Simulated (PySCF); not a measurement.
# Changing the system itself: Al⁺

Aim: change spin, charge, geometry, field or solvent of Al⁺, one at a time, and compare with the base run.

Program: PySCF 2.14.0. Level of theory: each script names its method and basis. These are calculated values, not measurements.

2 further runs of the same task are left out: 1 that didn't finish, 1 set aside as unsound or not needed.

## 1. The atom

Al⁺: 1 atom, charge 1, spin multiplicity 1.

## 2. The run that the others are compared with

Contents of input.py:

```python
from pyscf import gto, dft

mol = gto.M(
    atom='Al 0 0 0',
    basis='sbkjc',
    ecp={'Al': 'sbkjc'},
    charge=1,
    spin=0,
    verbose=4,
)
mf = dft.RKS(mol, xc='lc_wpbe')
mf.kernel()
mf.mulliken_pop()
mf.dip_moment()
print('orbital energies (hartree):', mf.mo_energy[..., max(0, mol.nelec[1]-3):mol.nelec[0]+3].round(4))
```

On the command line:

```
> OMP_NUM_THREADS=1 python input.py
```

The log of this run is left out.

In short: E(SCF) = -1.712707 Eh, 4 cycles.

## 3. PCM, ε = 78.36

Variant 1 changes solvent: none (gas phase) → PCM, ε = 78.36.

input.py: that of step 2 with these lines changed.

```diff
@@ -1,2 +1,2 @@
-from pyscf import gto, dft
+from pyscf import gto, dft, solvent
 
@@ -11,2 +11,4 @@
 mf = dft.RKS(mol, xc='lc_wpbe')
+mf = solvent.PCM(mf)
+mf.with_solvent.eps = 78.36
 mf.kernel()
```

On the command line:

```
> OMP_NUM_THREADS=1 python input.py
```

Standard output, shortened:

```text
PySCF version 2.14.0

[INPUT] verbose = 4
[INPUT] num. atoms = 1
[INPUT] num. electrons = 2
[INPUT] charge = 1
[INPUT] spin (= nelec alpha-beta = 2S) = 0
[INPUT] symmetry False subgroup None
[INPUT] Mole.unit = angstrom
[INPUT] Symbol           X                Y                Z      unit          X                Y                Z       unit  Magmom
[INPUT]  1 Al     0.000000000000   0.000000000000   0.000000000000 AA    0.000000000000   0.000000000000   0.000000000000 Bohr   0.0

nuclear repulsion = 0
number of shells = 4
number of NR pGTOs = 16
number of NR cGTOs = 8
basis = sbkjc
ecp = {'Al': 'sbkjc'}

******** <class 'pyscf.solvent._attach_solvent.PCMRKS'> ********
method = PCMRKS
initial guess = minao
damping factor = 0
level_shift factor = 0
DIIS = <class 'pyscf.scf.diis.CDIIS'>
diis_start_cycle = 1
diis_space = 8
diis_damp = 0
SCF conv_tol = 1e-09
SCF conv_tol_grad = None
SCF max_cycles = 50
direct_scf = True
direct_scf_tol = 1e-13
XC library pyscf.dft.libxc version 7.0.0
    S. Lehtola, C. Steigemann, M. J.T. Oliveira, and M. A.L. Marques.,  SoftwareX 7, 1–5 (2018)
XC functionals = lc_wpbe
    O. A. Vydrov and G. E. Scuseria.,  J. Chem. Phys. 125, 234109 (2006)
radial grids:
    Treutler-Ahlrichs [JCP 102, 346 (1995); DOI:10.1063/1.469408] (M4) radial grids

becke partition: Becke, JCP 88, 2547 (1988); DOI:10.1063/1.454033
pruning grids: <function nwchem_prune>
grids dens level: 3
symmetrized grids: False
atomic radii adjust function: <function treutler_atomic_radii_adjust>
small_rho_cutoff = 0
******** <class 'pyscf.solvent.pcm.PCM'> (In testing) ********

WARN: PCM is an experimental feature. It is still in testing.
Features and APIs may be changed in the future.

lebedev_order = 29 (302 grids per sphere)
eps = 78.36
frozen = False
Set gradient conv threshold to 3.16228e-05
Initial guess from minao.
tot grids = 19184
PCM E_diel = -1.26435787739393e-05
Solvent Energy = -1.26435787739393e-05
init E= -1.71678675097045
PCM E_diel = -0.123250057425354
Solvent Energy = -0.123250057425354
cycle= 1 E= -1.83532327167531  delta_E= -0.119  |g|= 0.0222  |ddm|= 1.22
PCM E_diel = -0.122971356275977
Solvent Energy = -0.122971356275977
cycle= 2 E= -1.83551349197778  delta_E= -0.00019  |g|= 0.00282  |ddm|= 0.0448
PCM E_diel = -0.122931575360266
Solvent Energy = -0.122931575360266
cycle= 3 E= -1.83551661738791  delta_E= -3.13e-06  |g|= 1.13e-07  |ddm|= 0.00656
PCM E_diel = -0.122931574451806
Solvent Energy = -0.122931574451806
cycle= 4 E= -1.83551661738792  delta_E= -4e-15  |g|= 4.83e-08  |ddm|= 1.5e-07
PCM E_diel = -0.122931573856661
Solvent Energy = -0.122931573856661
Extra cycle  E= -1.83551661738792  delta_E= -1.55e-15  |g|= 6.14e-09  |ddm|= 9.85e-08
converged SCF energy = -1.83551661738792
 ** Mulliken pop  **
pop of  0 Al 3s           1.51562
pop of  0 Al 4s           0.48438
pop of  0 Al 3px         -0.00000
pop of  0 Al 3py         -0.00000
pop of  0 Al 3pz         -0.00000
pop of  0 Al 4px          0.00000
pop of  0 Al 4py          0.00000
pop of  0 Al 4pz          0.00000
 ** Mulliken atomic charges  **
charge of    0Al =      1.00000

WARN: System has nonzero charge 1; the dipole moment is origin-dependent.
Location of origin: [0. 0. 0.]

Dipole moment(X, Y, Z, Debye): -0.00000,  0.00000,  0.00000
orbital energies (hartree): [-0.4389 -0.0058 -0.0058 -0.0058]
```

It took 0.81 s on 1 thread of Intel Xeon Platinum 8488C, shared host.

Outcome: E(SCF) = -1.835517 Eh (-3.3418 eV from the base), 4 cycles.

## 4. Charge +2 (doublet, UKS)

Variant 2 changes charge: 1 → 2; spin (2S): 0 → 1; SCF type: RKS → UKS.

Contents of input.py:

```python
from pyscf import gto, dft

mol = gto.M(
    atom='Al 0 0 0',
    basis='sbkjc',
    ecp={'Al': 'sbkjc'},
    charge=2,
    spin=1,
    verbose=4,
)
mf = dft.UKS(mol, xc='lc_wpbe')
mf.kernel()
mf.mulliken_pop()
mf.dip_moment()
print('orbital energies (hartree):', [e[max(0, n-3):n+3].round(4) for e, n in zip(mf.mo_energy, mol.nelec)])
```

On the command line:

```
> OMP_NUM_THREADS=1 python input.py
```

Standard output, shortened:

```text
[... 4 set-up lines left out, the same as in an earlier log ...]
[INPUT] num. electrons = 1
[INPUT] charge = 2
[INPUT] spin (= nelec alpha-beta = 2S) = 1
[... 12 set-up lines left out, the same as in an earlier log ...]
******** <class 'pyscf.dft.uks.UKS'> ********
method = UKS
[... 12 set-up lines left out, the same as in an earlier log ...]
number electrons alpha = 1  beta = 0
[... 15 set-up lines left out, the same as in an earlier log ...]
init E= -1.71677410739168

cycle= 1 E= -1.01959956161379  delta_E= 0.697  |g|= 0.0771  |ddm|= 1.21
cycle= 2 E= -1.0238357446542  delta_E= -0.00424  |g|= 0.0104  |ddm|= 0.147
cycle= 3 E= -1.02391401178414  delta_E= -7.83e-05  |g|= 1.16e-05  |ddm|= 0.0241
cycle= 4 E= -1.0239140118638  delta_E= -7.97e-11  |g|= 4.9e-06  |ddm|= 1.56e-05
Extra cycle  E= -1.02391401188085  delta_E= -1.7e-11  |g|= 6.56e-07  |ddm|= 9.91e-06
converged SCF energy = -1.02391401188085  <S^2> = 0.75  2S+1 = 2
 ** Mulliken pop       alpha | beta **
pop of  0 Al 3s        0.83747 | 0.00000
pop of  0 Al 4s        0.16253 | 0.00000
pop of  0 Al 3px      -0.00000 | 0.00000
pop of  0 Al 3py      -0.00000 | 0.00000
pop of  0 Al 3pz      -0.00000 | 0.00000
pop of  0 Al 4px       0.00000 | 0.00000
pop of  0 Al 4py       0.00000 | 0.00000
pop of  0 Al 4pz       0.00000 | 0.00000
In total             1.00000 | 0.00000
 ** Mulliken atomic charges   ( Nelec_alpha | Nelec_beta ) **
charge of  0Al =      2.00000  (     1.00000      0.00000 )

WARN: System has nonzero charge 2; the dipole moment is origin-dependent.
Location of origin: [0. 0. 0.]

Dipole moment(X, Y, Z, Debye):  0.00000,  0.00000,  0.00000
orbital energies (hartree): [array([-1.018 , -0.5437, -0.5437, -0.5437]), array([-0.0452, -0.0452, -0.0452])]
```

Run time: 0.8 s. Hardware: 1 thread of Intel Xeon Platinum 8488C, shared host.

This run: E(SCF) = -1.023914 Eh (+18.7430 eV from the base), 4 cycles, ⟨S²⟩ = 0.750.

## 5. Electric field 0.01 a.u.

Variant 3 changes electric field: none → 0.01 a.u.

input.py: that of step 2 with these lines changed.

```diff
@@ -11,2 +11,7 @@
 mf = dft.RKS(mol, xc='lc_wpbe')
+field = 0.01  # electric field along z, atomic units
+h = mf.get_hcore() + field*mol.intor('int1e_r')[2]
+mf.get_hcore = lambda *args: h
+e_nuc = mol.energy_nuc() - field*mol.atom_charges() @ mol.atom_coords()[:, 2]
+mf.energy_nuc = lambda *args: e_nuc
 mf.kernel()
```

On the command line:

```
> OMP_NUM_THREADS=1 python input.py
```

Standard output, shortened:

```text
[... 19 set-up lines left out, the same as in an earlier log ...]
******** <class 'pyscf.dft.rks.RKS'> ********
method = RKS
[... 28 set-up lines left out, the same as in an earlier log ...]
init E= -1.71677410739168
cycle= 1 E= -1.71349432935735  delta_E= 0.00328  |g|= 0.0406  |ddm|= 1.22
cycle= 2 E= -1.7141203369344  delta_E= -0.000626  |g|= 0.005  |ddm|= 0.0803
cycle= 3 E= -1.7141300387627  delta_E= -9.7e-06  |g|= 1.88e-05  |ddm|= 0.0115
cycle= 4 E= -1.71413003917004  delta_E= -4.07e-10  |g|= 2.9e-07  |ddm|= 5.95e-05
Extra cycle  E= -1.71413003917014  delta_E= -1.01e-13  |g|= 8.42e-08  |ddm|= 6.31e-07
converged SCF energy = -1.71413003917014
 ** Mulliken pop  **
pop of  0 Al 3s           1.53429
pop of  0 Al 4s           0.46161
pop of  0 Al 3px         -0.00000
pop of  0 Al 3py          0.00000
pop of  0 Al 3pz          0.00227
pop of  0 Al 4px          0.00000
pop of  0 Al 4py          0.00000
pop of  0 Al 4pz          0.00184
 ** Mulliken atomic charges  **
charge of    0Al =      1.00000

WARN: System has nonzero charge 1; the dipole moment is origin-dependent.
Location of origin: [0. 0. 0.]

Dipole moment(X, Y, Z, Debye):  0.00000,  0.00000,  0.72227
orbital energies (hartree): [-0.6775 -0.2351 -0.2351 -0.2347]
```

It took 0.68 s on 1 thread of Intel Xeon Platinum 8488C, shared host.

This run: E(SCF) = -1.714130 Eh, 4 cycles.

## 6. All runs together

```
                     run  E(SCF) (hartree)  from base (eV)  cycles  gap, α spin (eV)
                    base         -1.712707               0       4             12.02
          PCM, ε = 78.36         -1.835517         -3.3418       4             11.79
charge +2 (doublet, UKS)         -1.023914        +18.7430       4             12.91
electric field 0.01 a.u.         -1.714130  not comparable       4             12.04
```

**Reading.** A continuum solvent with ε = 78.36 lowers the energy by 3.342 eV, a large gain because the system is charged. At the SCF level, going to the doublet with one electron fewer costs 18.74 eV at fixed geometry, against 18.42 eV for the negative of the highest filled level.
